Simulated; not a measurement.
# AsHSe (singlet): PBE, BLYP, r2SCAN, B97M-V, PBE0, B3LYP, wB97M-V, B2PLYP over vertical spin and charge gaps, def2-QZVPP

Aim: run AsHSe (singlet) with these functionals over vertical spin and charge gaps, and hold them against the top wave-function level at the same points.

Method: def2-QZVPP, all electrons in the functionals, frozen cores in the correlation of double hybrids and RPA; program: unnamed code, Gaussian basis.

The runs, in order: PBE, BLYP, r2SCAN, B97M-V, PBE0, B3LYP, wB97M-V, B2PLYP, at charge 0, singlet; charge 0, triplet; charge 1, doublet.

6 further runs of the same task are left out: 6 set aside as unsound or not needed.

**1. The system**

The geometry is a PBE0/def2-TZVP stationary point (not a proven minimum). No spin-orbit coupling is included. The filled d shell of As, Se may be among the frozen orbitals whatever the setting's name suggests; the logs give the count.

3 atoms, charge 0, spin multiplicity 1.

Atoms are counted from 1 here; the program's logs count them from 0.

Bond lengths: As1–Se2 2.218 Å, Se2–H3 1.496 Å. Angles: As1–Se2–H3 104.3°.

Geometry (Å):

```xyz
3
charge 0, multiplicity 1
As    0.00000    0.01960    1.14740
Se    0.00000   -0.03651   -1.06989
H     0.00000    1.40353   -1.47498
```

No dispersion term is added; B97M-V, wB97M-V hold VV10 nonlocal correlation. B3LYP takes the VWN-RPA correlation.

The geometry shown and the zero of energy belong to the point charge 0, singlet. The yardstick, RCCSD(T), and other wave-function levels (R restricted, U unrestricted, valence and pair active spaces) come from earlier runs.

**2. PBE, charge 0, singlet**

Input file in.yaml:

```yaml
crystal:
  periodic: [false, false, false]
  atoms:
    - {symbol: As, position_ang: [0.000000, 0.019599, 1.147404]}
    - {symbol: Se, position_ang: [0.000000, -0.036513, -1.069892]}
    - {symbol: H, position_ang: [0.000000, 1.403535, -1.474983]}
basis:
  gaussian: {orbitals: "def2-QZVPP.json"}
magnetization: {spin_polarized: true, initial_magnetization: 0}
hamiltonian: {xc: {name: PBE}}
output: {orbitals: {seedname: orbitals}}
```

Launch:

```sh
dft run in.yaml --threads 1 --pin off --events-out ev --progress --plain --max-ram 2393MiB
```

Standard output:

```text
Functional definition: PBE
  name "PBE"
  cite "Perdew, Burke & Ernzerhof, Phys. Rev. Lett. 77, 3865 (1996) doi:10.1103/PhysRevLett.77.3865"
  parent pbe
  parameter kappa = 0.804
  parameter beta = 0.06672455060314922
  exchange = pbe_x(kappa = kappa, mu = beta*pi^2/3)
  correlation = pbe_c(beta = beta)
1049 factors; their error is unknown
mean field evaluation 1: about -126189.7306 eV, gradient 1.4e1 eV
mean field evaluation 2: about -126187.1893 eV, gradient 1.9e1 eV
mean field evaluation 4: about -126190.2412 eV, gradient 3.8e0 eV
mean field evaluation 8: about -126190.3026 eV, gradient 4.8e-2 eV
mean field evaluation 16: about -126190.2941 eV, gradient 1.4e-4 eV
mean field evaluation 32: about -126190.4597 eV, gradient 1.3e-5 eV
mean field evaluation 64: about -126188.6925 eV, gradient 1.5e0 eV
mean field -126190.45971151 eV, -4637.4138594322 hartree, gradient 1.3e-5 eV, S^2 0.702470; 11 other end points of the search recorded, 0 dependent functions left out
reference -126190.45974274 eV, -4637.4138605798 hartree; 34, 34 occupied and 174, 174 virtual orbitals, 1049 factors
Total energy: -126190.45974274 eV, -4637.4138605798 hartree
```

It took 35 s on 1 thread of Arm Neoverse V2, shared host; peak memory 0.52 GiB.

From the report: ⟨S²⟩ of the determinant 0.702 (pure singlet: 0.00). The determinant is far from a pure spin state, so its energy mixes those of several spin states (harmless only where they are near-degenerate, as at dissociation).

**3. PBE, charge 0, triplet**

in.yaml, as its differences from that of step 2:

```diff
@@ -8,3 +8,3 @@
   gaussian: {orbitals: "def2-QZVPP.json"}
-magnetization: {spin_polarized: true, initial_magnetization: 0}
+magnetization: {spin_polarized: true, initial_magnetization: 2}
 hamiltonian: {xc: {name: PBE}}
```

Launched as before.

Standard output:

```text
Functional definition: PBE
  name "PBE"
  cite "Perdew, Burke & Ernzerhof, Phys. Rev. Lett. 77, 3865 (1996) doi:10.1103/PhysRevLett.77.3865"
  parent pbe
  parameter kappa = 0.804
  parameter beta = 0.06672455060314922
  exchange = pbe_x(kappa = kappa, mu = beta*pi^2/3)
  correlation = pbe_c(beta = beta)
1049 factors; their error is unknown
mean field evaluation 1: about -126189.9794 eV, gradient 1.3e1 eV
mean field evaluation 2: about -126190.1124 eV, gradient 1.2e1 eV
mean field evaluation 4: about -126190.4854 eV, gradient 1.4e0 eV
mean field evaluation 8: about -126190.4938 eV, gradient 3.2e-2 eV
mean field evaluation 16: about -126190.4871 eV, gradient 7.6e-5 eV
mean field -126190.48709043 eV, -4637.4148655892 hartree, gradient 7.6e-5 eV, S^2 2.004164; 0 other end points of the search recorded, 0 dependent functions left out
reference -126190.48712321 eV, -4637.4148667936 hartree; 35, 33 occupied and 173, 175 virtual orbitals, 1049 factors
Total energy: -126190.48712321 eV, -4637.4148667936 hartree
```

Run time: 6.5 s. Hardware: 1 thread of Arm Neoverse V2, shared host; peak memory 0.27 GiB.

From the report: ⟨S²⟩ of the determinant 2.004 (pure triplet: 2.00).

From charge 0, singlet: -2.6 kJ/mol.

**4. PBE, charge 1, doublet**

in.yaml, as its differences from that of step 3:

```diff
@@ -8,3 +8,4 @@
   gaussian: {orbitals: "def2-QZVPP.json"}
-magnetization: {spin_polarized: true, initial_magnetization: 2}
+total_charge: 1
+magnetization: {spin_polarized: true, initial_magnetization: 1}
 hamiltonian: {xc: {name: PBE}}
```

The command is unchanged.

Standard output:

```text
Functional definition: PBE
  name "PBE"
  cite "Perdew, Burke & Ernzerhof, Phys. Rev. Lett. 77, 3865 (1996) doi:10.1103/PhysRevLett.77.3865"
  parent pbe
  parameter kappa = 0.804
  parameter beta = 0.06672455060314922
  exchange = pbe_x(kappa = kappa, mu = beta*pi^2/3)
  correlation = pbe_c(beta = beta)
1049 factors; their error is unknown
mean field evaluation 1: about -126179.5107 eV, gradient 2.3e1 eV
mean field evaluation 2: about -126147.7474 eV, gradient 7.0e1 eV
mean field evaluation 4: about -126182.4448 eV, gradient 6.9e0 eV
mean field evaluation 8: about -126182.6942 eV, gradient 7.1e-2 eV
mean field evaluation 16: about -126182.6860 eV, gradient 1.6e-4 eV
mean field -126182.68596954 eV, -4637.1281796843 hartree, gradient 4.0e-5 eV, S^2 0.763983; 3 other end points of the search recorded, 0 dependent functions left out
reference -126182.68600513 eV, -4637.1281809921 hartree; 34, 33 occupied and 174, 175 virtual orbitals, 1049 factors
Total energy: -126182.68600513 eV, -4637.1281809921 hartree
```

Run time: 14 s. Hardware: 1 thread of Arm Neoverse V2, shared host; peak memory 0.45 GiB.

From the report: ⟨S²⟩ of the determinant 0.764 (pure doublet: 0.75).

From charge 0, singlet: +750.1 kJ/mol.

**5. BLYP, charge 0, singlet**

in.yaml, as its differences from that of step 4:

```diff
@@ -8,5 +8,3 @@
   gaussian: {orbitals: "def2-QZVPP.json"}
-total_charge: 1
-magnetization: {spin_polarized: true, initial_magnetization: 1}
-hamiltonian: {xc: {name: PBE}}
-output: {orbitals: {seedname: orbitals}}
+magnetization: {spin_polarized: true, initial_magnetization: 0}
+hamiltonian: {xc: {name: BLYP}}
```

Same command.

Standard output (excerpt; [...] marks lines left out):

```text
Functional definition: BLYP
  name "BLYP"
  cite "Becke, Phys. Rev. A 38, 3098 (1988) doi:10.1103/PhysRevA.38.3098"
  cite "Lee, Yang & Parr, Phys. Rev. B 37, 785 (1988) doi:10.1103/PhysRevB.37.785"
[...]
1049 factors; their error is unknown
[...]
mean field -126211.87168123 eV, -4638.2007348058 hartree, gradient 6.6e-6 eV, S^2 0.655337; 11 other end points of the search recorded, 0 dependent functions left out
reference -126211.87194125 eV, -4638.2007443614 hartree; 34, 34 occupied and 174, 174 virtual orbitals, 1049 factors
Total energy: -126211.87194125 eV, -4638.2007443614 hartree
```

Run time: 36 s. Hardware: 1 thread of Arm Neoverse V2, shared host; peak memory 0.52 GiB.

From the report: ⟨S²⟩ of the determinant 0.655 (pure singlet: 0.00). The determinant is far from a pure spin state, so its energy mixes those of several spin states (harmless only where they are near-degenerate, as at dissociation).

**6. BLYP, charge 0, triplet**

in.yaml, as its differences from that of step 5:

```diff
@@ -8,3 +8,3 @@
   gaussian: {orbitals: "def2-QZVPP.json"}
-magnetization: {spin_polarized: true, initial_magnetization: 0}
+magnetization: {spin_polarized: true, initial_magnetization: 2}
 hamiltonian: {xc: {name: BLYP}}
```

Same command.

Standard output:

```text
Functional definition: BLYP
  name "BLYP"
  cite "Becke, Phys. Rev. A 38, 3098 (1988) doi:10.1103/PhysRevA.38.3098"
  cite "Lee, Yang & Parr, Phys. Rev. B 37, 785 (1988) doi:10.1103/PhysRevB.37.785"
  parameter beta = 0.0042
  parameter a = 0.04918
  parameter b = 0.132
  parameter c = 0.2533
  parameter d = 0.349
  exchange = b88_x(beta = beta)
  correlation = lyp_c(a = a, b = b, c = c, d = d)
1049 factors; their error is unknown
mean field evaluation 1: about -126211.2629 eV, gradient 1.4e1 eV
mean field evaluation 2: about -126211.3792 eV, gradient 1.3e1 eV
mean field evaluation 4: about -126211.8206 eV, gradient 1.5e0 eV
mean field evaluation 8: about -126211.8301 eV, gradient 3.2e-2 eV
mean field evaluation 16: about -126211.8233 eV, gradient 8.8e-5 eV
mean field -126211.82333721 eV, -4638.1989581959 hartree, gradient 1.7e-5 eV, S^2 2.003175; 0 other end points of the search recorded, 0 dependent functions left out
reference -126211.82359876 eV, -4638.1989678078 hartree; 35, 33 occupied and 173, 175 virtual orbitals, 1049 factors
Total energy: -126211.82359876 eV, -4638.1989678078 hartree
```

Run time: 6.5 s. Hardware: 1 thread of Arm Neoverse V2, shared host; peak memory 0.27 GiB.

From the report: ⟨S²⟩ of the determinant 2.003 (pure triplet: 2.00).

From charge 0, singlet: +4.7 kJ/mol.

**7. BLYP, charge 1, doublet**

in.yaml, as its differences from that of step 6:

```diff
@@ -8,3 +8,4 @@
   gaussian: {orbitals: "def2-QZVPP.json"}
-magnetization: {spin_polarized: true, initial_magnetization: 2}
+total_charge: 1
+magnetization: {spin_polarized: true, initial_magnetization: 1}
 hamiltonian: {xc: {name: BLYP}}
```

The command is unchanged.

Standard output:

```text
Functional definition: BLYP
  name "BLYP"
  cite "Becke, Phys. Rev. A 38, 3098 (1988) doi:10.1103/PhysRevA.38.3098"
  cite "Lee, Yang & Parr, Phys. Rev. B 37, 785 (1988) doi:10.1103/PhysRevB.37.785"
  parameter beta = 0.0042
  parameter a = 0.04918
  parameter b = 0.132
  parameter c = 0.2533
  parameter d = 0.349
  exchange = b88_x(beta = beta)
  correlation = lyp_c(a = a, b = b, c = c, d = d)
1049 factors; their error is unknown
mean field evaluation 1: about -126200.8393 eV, gradient 2.4e1 eV
mean field evaluation 2: about -126165.6293 eV, gradient 7.3e1 eV
mean field evaluation 4: about -126203.9315 eV, gradient 7.7e0 eV
mean field evaluation 8: about -126204.2383 eV, gradient 6.8e-2 eV
mean field evaluation 16: about -126204.2301 eV, gradient 1.7e-4 eV
mean field -126204.23007734 eV, -4637.9199110427 hartree, gradient 4.3e-5 eV, S^2 0.757989; 3 other end points of the search recorded, 0 dependent functions left out
reference -126204.23034657 eV, -4637.9199209368 hartree; 34, 33 occupied and 174, 175 virtual orbitals, 1049 factors
Total energy: -126204.23034657 eV, -4637.9199209368 hartree
```

It took 15 s on 1 thread of Arm Neoverse V2, shared host; peak memory 0.45 GiB.

From the report: ⟨S²⟩ of the determinant 0.758 (pure doublet: 0.75).

From charge 0, singlet: +737.3 kJ/mol.

**8. r2SCAN, charge 0, singlet**

in.yaml, as its differences from that of step 7:

```diff
@@ -8,4 +8,3 @@
   gaussian: {orbitals: "def2-QZVPP.json"}
-total_charge: 1
-magnetization: {spin_polarized: true, initial_magnetization: 1}
-hamiltonian: {xc: {name: BLYP}}
+magnetization: {spin_polarized: true, initial_magnetization: 0}
+hamiltonian: {xc: {name: r2SCAN}}
```

Same command.

Standard output (excerpt; [...] marks lines left out):

```text
Functional definition: r2SCAN
  name "r2SCAN"
  cite "Furness, Kaplan, Ning, Perdew & Sun, J. Phys. Chem. Lett. 11, 8208 (2020) doi:10.1021/acs.jpclett.0c02405"
  cite "Furness, Kaplan, Ning, Perdew & Sun, J. Phys. Chem. Lett. 11, 9248 (2020) doi:10.1021/acs.jpclett.0c03077"
  parent r2scan
[...]
1049 factors; their error is unknown
[...]
mean field -126208.66129771 eV, -4638.0827553878 hartree, gradient 1.3e-5 eV, S^2 0.824156; 8 other end points of the search recorded, 0 dependent functions left out
reference -126208.66131063 eV, -4638.0827558624 hartree; 34, 34 occupied and 174, 174 virtual orbitals, 1049 factors
Total energy: -126208.66131063 eV, -4638.0827558624 hartree
```

Run time: 90 s. Hardware: 1 thread of Arm Neoverse V2, shared host; peak memory 0.59 GiB.

From the report: ⟨S²⟩ of the determinant 0.824 (pure singlet: 0.00). The determinant is far from a pure spin state, so its energy mixes those of several spin states (harmless only where they are near-degenerate, as at dissociation).

**9. r2SCAN, charge 0, triplet**

in.yaml, as its differences from that of step 8:

```diff
@@ -8,3 +8,3 @@
   gaussian: {orbitals: "def2-QZVPP.json"}
-magnetization: {spin_polarized: true, initial_magnetization: 0}
+magnetization: {spin_polarized: true, initial_magnetization: 2}
 hamiltonian: {xc: {name: r2SCAN}}
```

The command is unchanged.

Standard output:

```text
Functional definition: r2SCAN
  name "r2SCAN"
  cite "Furness, Kaplan, Ning, Perdew & Sun, J. Phys. Chem. Lett. 11, 8208 (2020) doi:10.1021/acs.jpclett.0c02405"
  cite "Furness, Kaplan, Ning, Perdew & Sun, J. Phys. Chem. Lett. 11, 9248 (2020) doi:10.1021/acs.jpclett.0c03077"
  parent r2scan
  parameter k0 = 0.174
  parameter k1 = 0.065
  parameter a1 = 4.9479
  exchange = r2scan_x(k0 = k0, k1 = k1, a1 = a1)
  correlation = r2scan_c
1049 factors; their error is unknown
mean field evaluation 1: about -126208.3547 eV, gradient 9.8e0 eV
mean field evaluation 2: about -126208.5515 eV, gradient 8.0e0 eV
mean field evaluation 4: about -126208.7529 eV, gradient 1.0e0 eV
mean field evaluation 8: about -126208.7546 eV, gradient 4.6e-2 eV
mean field evaluation 16: about -126208.7479 eV, gradient 1.7e-4 eV
mean field -126208.74789205 eV, -4638.0859376710 hartree, gradient 5.1e-5 eV, S^2 2.009552; 0 other end points of the search recorded, 0 dependent functions left out
reference -126208.74790511 eV, -4638.0859381507 hartree; 35, 33 occupied and 173, 175 virtual orbitals, 1049 factors
Total energy: -126208.74790511 eV, -4638.0859381507 hartree
```

Run time: 15 s. Hardware: 1 thread of Arm Neoverse V2, shared host; peak memory 0.31 GiB.

From the report: ⟨S²⟩ of the determinant 2.010 (pure triplet: 2.00).

From charge 0, singlet: -8.4 kJ/mol.

**10. r2SCAN, charge 1, doublet**

in.yaml, as its differences from that of step 9:

```diff
@@ -8,3 +8,4 @@
   gaussian: {orbitals: "def2-QZVPP.json"}
-magnetization: {spin_polarized: true, initial_magnetization: 2}
+total_charge: 1
+magnetization: {spin_polarized: true, initial_magnetization: 1}
 hamiltonian: {xc: {name: r2SCAN}}
```

Same command.

Standard output (excerpt; [...] marks lines left out):

```text
Functional definition: r2SCAN
  name "r2SCAN"
  cite "Furness, Kaplan, Ning, Perdew & Sun, J. Phys. Chem. Lett. 11, 8208 (2020) doi:10.1021/acs.jpclett.0c02405"
  cite "Furness, Kaplan, Ning, Perdew & Sun, J. Phys. Chem. Lett. 11, 9248 (2020) doi:10.1021/acs.jpclett.0c03077"
  parent r2scan
[...]
1049 factors; their error is unknown
[...]
mean field -126200.72486909 eV, -4637.7910970153 hartree, gradient 3.2e-5 eV, S^2 0.773213; 5 other end points of the search recorded, 0 dependent functions left out
reference -126200.72488320 eV, -4637.7910975339 hartree; 34, 33 occupied and 174, 175 virtual orbitals, 1049 factors
Total energy: -126200.72488320 eV, -4637.7910975339 hartree
```

It took 36 s on 1 thread of Arm Neoverse V2, shared host; peak memory 0.5 GiB.

From the report: ⟨S²⟩ of the determinant 0.773 (pure doublet: 0.75).

From charge 0, singlet: +765.7 kJ/mol.

**11. B97M-V, charge 0, singlet**

in.yaml, as its differences from that of step 10:

```diff
@@ -8,4 +8,3 @@
   gaussian: {orbitals: "def2-QZVPP.json"}
-total_charge: 1
-magnetization: {spin_polarized: true, initial_magnetization: 1}
-hamiltonian: {xc: {name: r2SCAN}}
+magnetization: {spin_polarized: true, initial_magnetization: 0}
+hamiltonian: {xc: {name: B97M-V}}
```

Launched as before.

Standard output (excerpt; [...] marks lines left out):

```text
Functional definition: B97M-V
  name "B97M-V"
  cite "Mardirossian & Head-Gordon, J. Chem. Phys. 142, 074111 (2015) doi:10.1063/1.4907719"
  cite "Becke, J. Chem. Phys. 107, 8554 (1997) doi:10.1063/1.475007"
  cite "Vydrov & Van Voorhis, J. Chem. Phys. 133, 244103 (2010) doi:10.1063/1.3521275"
  # Of w^i u^j: cxij and so on, Table III.
[...]
  gx(w, u) = cx00 + cx01*u + cx02*u^2 + (cx10 + cx11*u)*w
  gss(w, u) = css00 + css02*u^2 + css10*w + (css32*w^3 + css42*w^4)*u^2
  gos(w, u) = cos00 + cos01*u + cos03*u^3 + cos10*w + cos32*w^3*u^2
[...]
      + integral(e_c_pw_mod_opposite_spin*gos(b97_w_opposite, b97_u_opposite)) + vv10(b, c)
1049 factors; their error is unknown
[...]
mean field -126185.82511557 eV, -4637.2435411729 hartree, gradient 2.5e-5 eV, S^2 0.720085; 8 other end points of the search recorded, 0 dependent functions left out
reference -126185.82516166 eV, -4637.2435428668 hartree; 34, 34 occupied and 174, 174 virtual orbitals, 1049 factors
Total energy: -126185.82516166 eV, -4637.2435428668 hartree
```

Run time: 2 min. Hardware: 1 thread of Arm Neoverse V2, shared host; peak memory 0.61 GiB.

From the report: ⟨S²⟩ of the determinant 0.720 (pure singlet: 0.00). The determinant is far from a pure spin state, so its energy mixes those of several spin states (harmless only where they are near-degenerate, as at dissociation).

**12. B97M-V, charge 0, triplet**

in.yaml, as its differences from that of step 11:

```diff
@@ -8,3 +8,3 @@
   gaussian: {orbitals: "def2-QZVPP.json"}
-magnetization: {spin_polarized: true, initial_magnetization: 0}
+magnetization: {spin_polarized: true, initial_magnetization: 2}
 hamiltonian: {xc: {name: B97M-V}}
```

The command is unchanged.

Standard output (excerpt; [...] marks lines left out):

```text
Functional definition: B97M-V
  name "B97M-V"
  cite "Mardirossian & Head-Gordon, J. Chem. Phys. 142, 074111 (2015) doi:10.1063/1.4907719"
  cite "Becke, J. Chem. Phys. 107, 8554 (1997) doi:10.1063/1.475007"
  cite "Vydrov & Van Voorhis, J. Chem. Phys. 133, 244103 (2010) doi:10.1063/1.3521275"
  # Of w^i u^j: cxij and so on, Table III.
[...]
  gx(w, u) = cx00 + cx01*u + cx02*u^2 + (cx10 + cx11*u)*w
  gss(w, u) = css00 + css02*u^2 + css10*w + (css32*w^3 + css42*w^4)*u^2
  gos(w, u) = cos00 + cos01*u + cos03*u^3 + cos10*w + cos32*w^3*u^2
[...]
      + integral(e_c_pw_mod_opposite_spin*gos(b97_w_opposite, b97_u_opposite)) + vv10(b, c)
1049 factors; their error is unknown
[...]
mean field -126185.88707762 eV, -4637.2458182362 hartree, gradient 3.8e-5 eV, S^2 2.007575; 0 other end points of the search recorded, 0 dependent functions left out
reference -126185.88712496 eV, -4637.2458199761 hartree; 35, 33 occupied and 173, 175 virtual orbitals, 1049 factors
Total energy: -126185.88712496 eV, -4637.2458199761 hartree
```

Wall time 32 s (1 thread of Arm Neoverse V2, shared host); peak memory 0.38 GiB.

From the report: ⟨S²⟩ of the determinant 2.008 (pure triplet: 2.00).

From charge 0, singlet: -6.0 kJ/mol.

**13. B97M-V, charge 1, doublet**

in.yaml, as its differences from that of step 12:

```diff
@@ -8,3 +8,4 @@
   gaussian: {orbitals: "def2-QZVPP.json"}
-magnetization: {spin_polarized: true, initial_magnetization: 2}
+total_charge: 1
+magnetization: {spin_polarized: true, initial_magnetization: 1}
 hamiltonian: {xc: {name: B97M-V}}
```

Same command.

Standard output (excerpt; [...] marks lines left out):

```text
Functional definition: B97M-V
  name "B97M-V"
  cite "Mardirossian & Head-Gordon, J. Chem. Phys. 142, 074111 (2015) doi:10.1063/1.4907719"
  cite "Becke, J. Chem. Phys. 107, 8554 (1997) doi:10.1063/1.475007"
  cite "Vydrov & Van Voorhis, J. Chem. Phys. 133, 244103 (2010) doi:10.1063/1.3521275"
  # Of w^i u^j: cxij and so on, Table III.
[...]
  gx(w, u) = cx00 + cx01*u + cx02*u^2 + (cx10 + cx11*u)*w
  gss(w, u) = css00 + css02*u^2 + css10*w + (css32*w^3 + css42*w^4)*u^2
  gos(w, u) = cos00 + cos01*u + cos03*u^3 + cos10*w + cos32*w^3*u^2
[...]
      + integral(e_c_pw_mod_opposite_spin*gos(b97_w_opposite, b97_u_opposite)) + vv10(b, c)
1049 factors; their error is unknown
[...]
mean field -126177.98444293 eV, -4636.9554017678 hartree, gradient 2.4e-5 eV, S^2 0.773336; 6 other end points of the search recorded, 0 dependent functions left out
reference -126177.98449432 eV, -4636.9554036564 hartree; 34, 33 occupied and 174, 175 virtual orbitals, 1049 factors
Total energy: -126177.98449432 eV, -4636.9554036564 hartree
```

It took 69 s on 1 thread of Arm Neoverse V2, shared host; peak memory 0.57 GiB.

From the report: ⟨S²⟩ of the determinant 0.773 (pure doublet: 0.75).

From charge 0, singlet: +756.5 kJ/mol.

**14. PBE0, charge 0, singlet**

in.yaml, as its differences from that of step 13:

```diff
@@ -8,4 +8,4 @@
   gaussian: {orbitals: "def2-QZVPP.json"}
-total_charge: 1
-magnetization: {spin_polarized: true, initial_magnetization: 1}
-hamiltonian: {xc: {name: B97M-V}}
+magnetization: {spin_polarized: true, initial_magnetization: 0}
+hamiltonian: {xc: {name: PBE0}}
+output: {orbitals: {seedname: orbitals}}
```

Launched as before.

Standard output (excerpt; [...] marks lines left out):

```text
Functional definition: PBE0
  name "PBE0"
  cite "Adamo & Barone, J. Chem. Phys. 110, 6158 (1999) doi:10.1063/1.478522"
  cite "Perdew, Burke & Ernzerhof, Phys. Rev. Lett. 77, 3865 (1996) doi:10.1103/PhysRevLett.77.3865"
  parent pbe
[...]
1180 factors; their error is unknown
[...]
mean field -126194.08073246 eV, -4637.5469294977 hartree, gradient 1.6e-5 eV, S^2 0.786923; 6 other end points of the search recorded, 0 dependent functions left out
reference -126194.08075612 eV, -4637.5469303674 hartree; 34, 34 occupied and 174, 174 virtual orbitals, 1180 factors
Total energy: -126194.08075612 eV, -4637.5469303674 hartree
```

It took 54 s on 1 thread of Arm Neoverse V2, shared host; peak memory 0.98 GiB.

From the report: ⟨S²⟩ of the determinant 0.787 (pure singlet: 0.00). The determinant is far from a pure spin state, so its energy mixes those of several spin states (harmless only where they are near-degenerate, as at dissociation).

(Continued in part 2 of 2.)
